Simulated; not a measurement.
# Ga3Se: altered inputs and their outcomes

Aim, for Ga3Se: alter the input in ways that users do by mistake, and trace each outcome to its cause.

Computed with an electronic-structure code (DFT PBEsol, scalar-relativistic, plane waves, PAW for the base; runs at other levels say so in their headings and inputs, unless a step's input says otherwise).

2 further runs of the same task are left out: 1 that didn't finish, 1 set aside as unsound or not needed.

### 1 The system as given

It takes space group Pm-3m (No. 221, cubic). Conventional cell: a = 4.432 Å, b = 4.432 Å, c = 4.432 Å, α = 90.00°, β = 90.00°, γ = 90.00°. Around Ga (site symmetry 4/mmm) lie 8 Ga at 3.13 Å and 4 Se at 3.13 Å. Around Se (site symmetry m-3m) lie 12 Ga at 3.13 Å.

Coordinates:

```xyz
4
Lattice="4.4325 0.0000 0.0000 0.0000 4.4325 0.0000 0.0000 0.0000 4.4325" Properties=species:S:1:pos:R:3 pbc="T T T"
Ga    0.0000    2.2162    2.2162
Ga    2.2162    0.0000    2.2162
Ga    2.2162    2.2162    0.0000
Se    0.0000    0.0000    0.0000
```

The structure comes from the Materials Project (structure only); it is used as listed.

### 2 The base run, which the others are set against

The input, input.yaml:

```yaml
crystal:
  lattice:
    - [4.432465, 0.0, 0.0]
    - [0.0, 4.432465, 0.0]
    - [0.0, 0.0, 4.432465]
  atoms:
    - { symbol: Ga, position: [0.0, 0.5, 0.5] }
    - { symbol: Ga, position: [0.5, 0.0, 0.5] }
    - { symbol: Ga, position: [0.5, 0.5, 0.0] }
    - { symbol: Se, position: [0.0, 0.0, 0.0] }
basis:
  ecutwfc: 420
kpoints:
  mp_grid: { grid: [10, 10, 10] }
hamiltonian:
  xc: pbesol
scf:
  occupations: { method: gaussian, width: 0.1 }
output:
  forces: true
  stress: true
  eigenvalues: true
  populations: true
  write_density: true
  write_potential: true
  elf: true
  volumetric_format: npy
```

It was run beforehand and gave: -4163.4593 eV/atom at zero smearing, pressure -3.65 GPa, largest force 0.000 eV/Å, no gap on the mesh, in 7 SCF cycles and 11 s.

The trials below also drop the population analysis, and some take a cap on SCF cycles, a coarser mesh or a wider smearing so that they end quickly.

### 3 Trial 1

Edit input.yaml of step 2 so:

```diff
@@ -16,2 +16,3 @@
   xc: pbesol
+  hubbard: { sites: [{ species: Fe, l: d, u_eff: 4.0 }] }
 scf:
@@ -22,6 +23 @@
   eigenvalues: true
-  populations: true
-  write_density: true
-  write_potential: true
-  elf: true
-  volumetric_format: npy
```

The run is started by

```
dft run input.yaml --threads 1 --pin off --max-ram 2560MiB --backend cpu --events-out ev --progress --plain --runs-dir out
```

Output:

```text
Error: inconsistent input (hamiltonian.hubbard.sites[].species, crystal.atoms): hamiltonian.hubbard: Fe is not a species of this cell
```

Wall time 0.21 s (1 thread of Intel Xeon at 2.70GHz, shared host); peak memory 0.093 GiB.

What went wrong: The input was turned down. The fault is a Hubbard U on a species that isn't in the cell. The entry names no atom of the cell. The cure is the entry removed.

### 4 Trial 2

The input, input.yaml:

```yaml
crystal:
  lattice:
    - [8.3761482453, 0.0, 0.0]
    - [0.0, 8.3761482453, 0.0]
    - [0.0, 0.0, 8.3761482453]
  atoms:
    - { symbol: Ga, position: [0.0, 0.5, 0.5] }
    - { symbol: Ga, position: [0.5, 0.0, 0.5] }
    - { symbol: Ga, position: [0.5, 0.5, 0.0] }
    - { symbol: Se, position: [0.0, 0.0, 0.0] }
basis:
  ecutwfc: 420
kpoints:
  mp_grid: { grid: [4, 4, 4] }
hamiltonian:
  xc: pbesol
scf:
  occupations: { method: gaussian, width: 0.1 }
  max_iter: 60
output:
  forces: true
  stress: true
  eigenvalues: true
```

The run is started by

```
dft run input.yaml --threads 1 --pin off --max-ram 2560MiB --backend cpu --events-out ev --progress --plain --runs-dir out
```

Output (excerpt; [...] marks lines left out):

```text
Warning: RAYON_NUM_THREADS=1 ignored (pool sized by the plan → 1); use --threads N
[...]
Pseudopotentials: kind: paw
Pseudopotential: Ga, paw, valence charge 13, recommended cutoff 420 eV (normal), Ga.paw
Pseudopotential: Se, paw, valence charge 16, recommended cutoff 420 eV (normal), Se.paw
Functional definition: PBEsol
[...]
Crystal: 4 atoms, lattice volume = 587.669 Å³
Basis set: ecut = 420 eV, 11459 PW (Γ), exchange–correlation on 120×120×120 points (8 copies of the dense FFT grid, shifted against one another)
Bands: 33, of which v1, the nominal top of the filled ones, is band 28 counted from 1 (27 counted from 0)
Symmetry: 48 space group operations
Space group: Pm-3m (ITA 221), of the structure as read, at distance tolerance 8.4e-5 Å
k-points: 10 of 64
[...]
SCF iter   1: F=—  HF=-16648.438809 eV  |F-HF|=—  |Δ(HF+E_count)|=         —  Δρ=2.14e-2  dr2=1.58e1  ethr=1.77e-3  ⟨swp⟩=5.5  Hψ=996  notcnv=0
[...]
the search or the solves at the SCF's close seem to have found levels that the self-consistency loop had missed (the run counts 1). By its estimate they hold under 1e-12 electrons; where the run keeps them, the occupations were computed again with them
[...]
SCF converged after 19 iterations
Free energy (F): -16643.362228 eV
[...]
E sigma→0 (E₀):  -16643.332956 eV
Entropy (-TS):   -0.058543 eV (-14.636 meV/atom)
Fermi energy:    -1.713931 eV
[...]
--- Forces (eV/Å), atoms counted from 1 ---
  atom   1  Ga     0.00000000    -0.00000000     0.00000000
  atom   2  Ga     0.00000000    -0.00000000     0.00000000
  atom   3  Ga     0.00000000    -0.00000000     0.00000000
  atom   4  Se    -0.00000000     0.00000000     0.00000000
[...]
--- Stress (GPa, compression-positive) ---
       -0.895433       0.000000       0.000000
        0.000000      -0.895433       0.000000
        0.000000       0.000000      -0.895433
  P = ⅓ Tr σ = -0.8954 GPa (-8.954 kbar)
--- Band table (eV; the first three rows and the last of 10) ---
[...]
```

Wall time 25 s (1 thread of Intel Xeon at 2.70GHz, shared host); peak memory 0.71 GiB.

What went wrong: The run finishes without an error. The fault is lattice vectors in bohr read as angstrom. Every length is 1.89 times too long, so the atoms are nearly free. It gives an energy at zero smearing 2.63 eV per atom above the sound run's and a pressure of -0.9 GPa against -3.6. The cure is the vectors in angstrom.

### 5 Trial 3: an altered input

Edit input.yaml of step 2 so:

```diff
@@ -18,2 +18,3 @@
   occupations: { method: gaussian, width: 0.1 }
+  max_iter: 1
 output:
@@ -22,6 +23 @@
   eigenvalues: true
-  populations: true
-  write_density: true
-  write_potential: true
-  elf: true
-  volumetric_format: npy
```

The run is started by

```
dft run input.yaml --threads 1 --pin off --max-ram 2560MiB --backend cpu --events-out ev --progress --plain --runs-dir out
```

Output:

```text
Warning: RAYON_NUM_THREADS=1 ignored (pool sized by the plan → 1); use --threads N
Engine: dft, x86_64-unknown-linux-gnu
Pseudopotentials: kind: paw
Pseudopotential: Ga, paw, valence charge 13, recommended cutoff 420 eV (normal), Ga.paw
Pseudopotential: Se, paw, valence charge 16, recommended cutoff 420 eV (normal), Se.paw
Functional definition: PBEsol
  exchange = pbesol_x
  correlation = pbesol_c
Crystal: 4 atoms, lattice volume = 87.084 Å³
Basis set: ecut = 420 eV, 1743 PW (Γ), exchange–correlation on 60×60×60 points (8 copies of the dense FFT grid, shifted against one another)
Bands: 33, of which v1, the nominal top of the filled ones, is band 28 counted from 1 (27 counted from 0)
Symmetry: 48 space group operations
Space group: Pm-3m (ITA 221), of the structure as read, at distance tolerance 4.4e-5 Å
k-points: 56 of 1000
Non-local potential: Ga, projectors of the file, l = 0: 2, l = 1: 2, l = 2: 3, l = 3: 1
Non-local potential: Se, projectors of the file, l = 0: 2, l = 1: 2, l = 2: 3, l = 3: 1
PAW form: soft (Blöchl's): semilocal exchange-correlation on the pseudo side does not see the compensation charge
PAW frozen core: Ga, regenerated for the run's functional, and the local potential with it (the file was generated under x = pbe(κ = 0.804, μ = 0.2195149727645171), c = pbe(β = 0.06672455060314922))
PAW frozen core: Se, regenerated for the run's functional, and the local potential with it (the file was generated under x = pbe(κ = 0.804, μ = 0.2195149727645171), c = pbe(β = 0.06672455060314922))
PAW one-centre angular grid: Ga, 590 points (default); XC on 64 Gauss nodes
PAW one-centre angular grid: Se, 590 points (default); XC on 64 Gauss nodes
Initial density: superposition of atomic densities (neutral atoms: chi_scale 0, normalization atom), corrected by the library's trained network
Initial wavefunctions: pseudopotential atomic-orbital guess
Functional: x = pbesol(κ = 0.804, μ = 0.12345679012345678), c = pbesol(β = 0.046)
SCF iter   1: F=—  HF=-16653.846932 eV  |F-HF|=—  |Δ(HF+E_count)|=         —  Δρ=2.69e-3  dr2=1.30e-2  ethr=1.77e-3  ⟨swp⟩=3.9  Hψ=15777  notcnv=0
preconditioner: auto → Kerker (q_TF=auto, 2.527 Å⁻¹)  [metal: Δε(μ)=0.040 eV  Ē_g=14.267 eV  σ=0.100 eV  W_gap=0.22  n_scr=26 (ndim 8)  ℏωp=26.7 eV  f_vac=0.000  D(μ)=2.49/eV (n_scr^D=18)]
Error: did not converge after 1 iterations: dr2 = 1.30e-2 (threshold 1.00e-7), under the density mixer `msr1`, which `scf.mixing.algorithm: auto` chose by the deck's other keys (type `scf.mixing.algorithm: msr1` to keep it); raise `scf.max_iter`, which need not help a stalled SCF, or adjust the mixing (`scf.mixing`) or, under a smearing, its width (`scf.occupations.width`, in either direction: another width is another result); this SCF holds its density and magnetisation to the symmetry operations that it keeps, and cannot end on a state that breaks one of them: if the state sought breaks one, re-run with `crystal.symmetry.detect: false`, without `crystal.symmetry.time_reversal: true`, on a non-collinear deck whose state breaks time reversal, with `crystal.symmetry.time_reversal: false` beside it (there exact exchange or a DFT+U term alone can polarise the run; a magnetic state wants starting moments), where the deck allows it (that run may end on another state, and need not converge either); this run sums exchange and correlation on more points than the dense box has (`basis.xc_grid`), where a deck that converges on the dense box may not converge: try another level (where the key is left out runs that use forces, runs that use the stress, dielectric runs by a finite field, finite-displacement phonons, runs of phonons.displacement_patterns under a GGA or a meta-GGA, phonons by method: dfpt, dielectric runs by the response, runs on support functions, runs on PAW files under a meta-GGA or a hybrid on one, runs at kind: all_electron or under a hybrid on a GGA, runs under a text's formulas of a gradient, and runs on PAW files that evaluate rPW86 or Becke's exchange or LYP's correlation can take a finer level, which can go by the root key accuracy; a number is taken as typed), or, where it is served, `1`, the dense box, on which forces and the stress change with where the atoms sit on the grid; a lower level also moves a field's Born charges, by the response (dielectric, § Limitations, in the input reference) or by a finite field; under a meta-GGA, try another mixer (`scf.mixing.algorithm: anderson` or `broyden`); mind that the stability of the state on which such a run converges can go unchecked at the default of `scf.lower_state_search`; see `basis.xc_grid`, Limitations — the other mixer that `auto` picks from is left to try (`scf.mixing.algorithm: broyden`); it can need more iterations, either can converge an SCF that the other leaves open, and the two can end on different states; the input reference at `scf.mixing.algorithm` says more, and from which start to try it
```

Run time: 4.1 s. Hardware: 1 thread of Intel Xeon at 2.70GHz, shared host; peak memory 0.41 GiB.

What went wrong: The run did not converge. The fault is too few SCF iterations allowed. The limit came before the density residual met its threshold. Remedy: a higher limit, or the default one.

### 6 Trial 4: the input is changed

Edit input.yaml of step 2 so:

```diff
@@ -18,2 +18,3 @@
   occupations: { method: gaussian, width: 0.1 }
+  n_extra_bands: 0
 output:
@@ -22,6 +23 @@
   eigenvalues: true
-  populations: true
-  write_density: true
-  write_potential: true
-  elf: true
-  volumetric_format: npy
```

The run is started by

```
dft run input.yaml --threads 1 --pin off --max-ram 2560MiB --backend cpu --events-out ev --progress --plain --runs-dir out
```

Output:

```text
Error: inconsistent input (scf.n_extra_bands, scf.occupations.method): n_bands = 28 leaves no empty band above the 28 bands per channel that the deck's 55 electrons occupy, and the occupations search for the Fermi level (a smearing at a finite width, or tetrahedra): a level found among occupied bands alone can fill a metal as an insulator; raise scf.n_extra_bands until at least 29 bands are solved (omitted, it auto-derives to 33) (see scf.n_extra_bands in the input reference)
```

Wall time 0.24 s (1 thread of Intel Xeon at 2.70GHz, shared host); peak memory 0.09 GiB.

Cause: The input was turned down. The fault is no empty bands beside a smearing. A smearing spreads electrons over states above the Fermi level, and these must be among the bands solved. Remedy: more bands, as the default count gives.

### 7 Outcome

| quantity | value |
| --- | --- |
| trial 1 | a Hubbard U on a species that isn't in the cell: refused |
| trial 2 | lattice vectors in bohr read as angstrom: converged, wrong result |
| trial 3 | too few SCF iterations allowed: not converged |
| trial 4 | no empty bands beside a smearing: refused |

Of the 4 altered inputs in this session: 2 refused, 1 not converged or ended by an error and 1 finished with a wrong result. Those that finish are the dangerous kind: their numbers look like results, and only the log's warnings or a comparison with a sound run give them away. The final runs have no spin polarisation, so no magnetic state was tried and one may lie lower.
